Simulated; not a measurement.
# Si3BF9: single points with varied inputs, part 2 of 2

Gaussian basis; the settings change from run to run. Earlier steps stand in the parts before.

### Step 9. PBE0/def2-SVPD

Set apart from the defaults: multiplicity 3, restricted open-shell orbitals, density fitting with def2-universal-jkfit, D3(BJ) dispersion.

File in.yaml:

```yaml
crystal:
  periodic: [false, false, false]
  atoms:
    - {symbol: F, position_ang: [-0.020968, 1.828440, -2.385567]}
    - {symbol: Si, position_ang: [-0.638554, 0.490983, -1.827713]}
    - {symbol: F, position_ang: [-0.263417, -0.659280, -2.838030]}
    - {symbol: F, position_ang: [-2.204245, 0.670780, -1.795897]}
    - {symbol: B, position_ang: [0.001697, -0.002792, 0.000315]}
    - {symbol: Si, position_ang: [1.305326, 1.173762, 0.955206]}
    - {symbol: F, position_ang: [0.675807, 2.607784, 1.133791]}
    - {symbol: F, position_ang: [2.625792, 1.283431, 0.101402]}
    - {symbol: F, position_ang: [1.710349, 0.654791, 2.386302]}
    - {symbol: Si, position_ang: [-0.661933, -1.672894, 0.875430]}
    - {symbol: F, position_ang: [-1.387371, -1.298227, 2.223758]}
    - {symbol: F, position_ang: [-1.683935, -2.494115, 0.002240]}
    - {symbol: F, position_ang: [0.561852, -2.617463, 1.183362]}
basis:
  gaussian: {orbitals: def2-SVPD, fitting: {mean_field: def2-universal-jkfit}}
magnetization: {spin_polarized: false, initial_magnetization: 2}
hamiltonian: {xc: {name: PBE0}, dispersion: d3bj}
output: {forces: true}
```

Launch:

```
$ dft run in.yaml --threads 4 --pin off --events-out ev --progress --plain --max-ram 46080MiB --backend cuda --devices 0, --max-vram 37GiB
```

The log of the run, cut to the lines that bear on the results:

```text
Functional definition: PBE0
  name "PBE0"
  cite "Adamo & Barone, J. Chem. Phys. 110, 6158 (1999) doi:10.1063/1.478522"
  cite "Perdew, Burke & Ernzerhof, Phys. Rev. Lett. 77, 3865 (1996) doi:10.1103/PhysRevLett.77.3865"
  parent pbe
[...]
1152 factors; integrals over basis functions are off by at most 2.1e-1 eV
[...]
mean field -48713.34078825 eV, -1790.1822548799 hartree, gradient 2.7e-6 eV, S^2 2.000000; 3 other end points of the search recorded, 0 dependent functions left out
[...]
reference -48713.34084453 eV, -1790.1822569481 hartree; 65, 63 occupied and 234, 236 virtual orbitals, 1152 factors
Total energy: -48713.68177895 eV, -1790.1947860570 hartree
Atom 0 at    -0.020968     1.828440    -2.385567 Å, force     0.670264     1.097143    -0.147785 eV/Å
Atom 1 at    -0.638554     0.490983    -1.827713 Å, force    -0.063737    -1.312215     1.547541 eV/Å
[...]
Atom 3 at    -2.204245     0.670780    -1.795897 Å, force    -1.393341     0.191636    -0.213903 eV/Å
Atom 4 at     0.001697    -0.002792     0.000315 Å, force     0.591997     1.551355    -0.863187 eV/Å
Atom 5 at     1.305326     1.173762     0.955206 Å, force    -1.059908    -1.690009     0.153946 eV/Å
Atom 6 at     0.675807     2.607784     1.133791 Å, force    -0.446965     1.209071    -0.047562 eV/Å
Atom 7 at     2.625792     1.283431     0.101402 Å, force     0.982171     0.241592    -0.801253 eV/Å
Atom 8 at     1.710349     0.654791     2.386302 Å, force     0.394342    -0.409752     1.270147 eV/Å
Atom 9 at    -0.661933    -1.672894     0.875430 Å, force     0.200155     0.368285    -0.091873 eV/Å
Atom 10 at    -1.387371    -1.298227     2.223758 Å, force    -0.348199     0.345420     0.834936 eV/Å
Atom 11 at    -1.683935    -2.494115     0.002240 Å, force    -0.568036    -0.229384    -0.773795 eV/Å
Atom 12 at     0.561852    -2.617463     1.183362 Å, force     0.830506    -0.453023     0.205526 eV/Å
Dipole moment:    -0.054162    -0.165281     0.107328 e Å
```

It took 7 s on 1 × H100 (card shared with other runs) with 4 threads of AMD EPYC 7R13, shared host.

Largest force 2.030 eV/Å, dipole 0.98 D.

### Step 10. r2SCANh/def2-TZVPD

Options: D4 dispersion.

in.yaml, as its differences from that of step 9:

```diff
@@ -17,5 +17,4 @@
 basis:
-  gaussian: {orbitals: def2-SVPD, fitting: {mean_field: def2-universal-jkfit}}
-magnetization: {spin_polarized: false, initial_magnetization: 2}
-hamiltonian: {xc: {name: PBE0}, dispersion: d3bj}
+  gaussian: {orbitals: def2-TZVPD}
+hamiltonian: {xc: {name: r2SCANh}, dispersion: d4}
 output: {forces: true}
```

Launched as before.

The log of the run, cut to the lines that bear on the results:

```text
Functional definition: r2SCANh
  name "r2SCANh"
  cite "Bursch, Neugebauer, Ehlert & Grimme, J. Chem. Phys. 156, 134105 (2022) doi:10.1063/5.0086040"
  cite "Furness, Kaplan, Ning, Perdew & Sun, J. Phys. Chem. Lett. 11, 8208 (2020) doi:10.1021/acs.jpclett.0c02405"
  cite "Furness, Kaplan, Ning, Perdew & Sun, J. Phys. Chem. Lett. 11, 9248 (2020) doi:10.1021/acs.jpclett.0c03077"
  parent r2scan
[...]
2763 factors; their error is unknown
[...]
mean field -48775.77299903 eV, -1792.4765963079 hartree, gradient 2.5e-5 eV, S^2 0.000000; 0 other end points of the search recorded, 0 dependent functions left out
[...]
reference -48775.77303295 eV, -1792.4765975547 hartree; 64, 64 occupied and 462, 462 virtual orbitals, 2763 factors
Total energy: -48775.91433866 eV, -1792.4817904437 hartree
Atom 0 at    -0.020968     1.828440    -2.385567 Å, force    -0.041674    -0.074788     0.018444 eV/Å
[...]
Atom 3 at    -2.204245     0.670780    -1.795897 Å, force     0.088685    -0.008986    -0.011931 eV/Å
Atom 4 at     0.001697    -0.002792     0.000315 Å, force    -0.000040     0.000015     0.000288 eV/Å
Atom 5 at     1.305326     1.173762     0.955206 Å, force     0.016066     0.013437     0.013100 eV/Å
Atom 6 at     0.675807     2.607784     1.133791 Å, force     0.044776    -0.077729    -0.006225 eV/Å
Atom 7 at     2.625792     1.283431     0.101402 Å, force    -0.071203     0.000825     0.054937 eV/Å
Atom 8 at     1.710349     0.654791     2.386302 Å, force    -0.013233     0.040123    -0.076582 eV/Å
Atom 9 at    -0.661933    -1.672894     0.875430 Å, force    -0.009654    -0.021277     0.008729 eV/Å
Atom 10 at    -1.387371    -1.298227     2.223758 Å, force     0.040068    -0.031484    -0.074002 eV/Å
Atom 11 at    -1.683935    -2.494115     0.002240 Å, force     0.054789     0.035188     0.058192 eV/Å
Atom 12 at     0.561852    -2.617463     1.183362 Å, force    -0.075709     0.047019    -0.012238 eV/Å
Dipole moment:     0.000231    -0.000135    -0.000368 e Å
```

It took 3.7 s on 1 × H100 (card shared with other runs) with 4 threads of AMD EPYC 7R13, shared host; peak host memory 1.4 GiB.

Largest force 0.090 eV/Å, dipole 0.00 D.

### Step 11. The runs in one table

| level | charge | multiplicity | geometry | functions | energy (eV) | time |
| --- | --- | --- | --- | --- | --- | --- |
| PBE-QIDH/def2-SVP | 0 | 1 | shaken | 194 | -48695.413 | 23 s |
| B3LYP/6-31G* | 0 | 1 | relaxed | 207 | -48775.777 | 12 s |
| PBEsol/6-31G* | 0 | 1 | relaxed | 207 | -48619.976 | 3.3 s |
| CCSD/def2-TZVP | 0 | 1 | relaxed | 421 | -48791.619 | 64 s |
| B2PLYP/def2-mTZVP | 0 | 1 | relaxed, point charge | 256 | -48760.581 | 28 s |
| MP2/STO-3G | 0 | 1 | scaled | 77 | -47998.062 | 2.2 s |
| PBEsol/6-31G* | -1 | 2 | relaxed | 207 | -48622.899 | 4.7 s |
| PBE0/def2-SVPD | 0 | 3 | relaxed | 299 | -48713.682 | 7 s |
| r2SCANh/def2-TZVPD | 0 | 1 | relaxed | 526 | -48775.914 | 3.7 s |

### Step 12. Summary of results

This closing draws on all 2 parts.

| quantity | value |
| --- | --- |
| runs | 9 |
| quickest | MP2/STO-3G, 2.2 s |
| slowest | CCSD/def2-TZVP, 64 s |
| spread of total energies, same state and geometry | 171.6 eV |
| dipole, same state and geometry | 0.00 to 0.00 D |

Run time spans a factor of 29, from MP2/STO-3G to CCSD/def2-TZVP. The jobs differ in tasks and options as well as level. The totals spread over 172 eV; they can't be compared across methods or bases. Some of these runs are scalar-relativistic and others not, which shifts the totals of all-electron atoms past neon by eV; core potentials, where a basis has them, take the core out of the total altogether. At the PBE0-D4/def2-TZVP geometry and in the same state, runs without warnings or point charges leave forces up to 1.06 eV/Å (PBEsol/6-31G*), against 9.4 eV/Å where the atoms were moved.
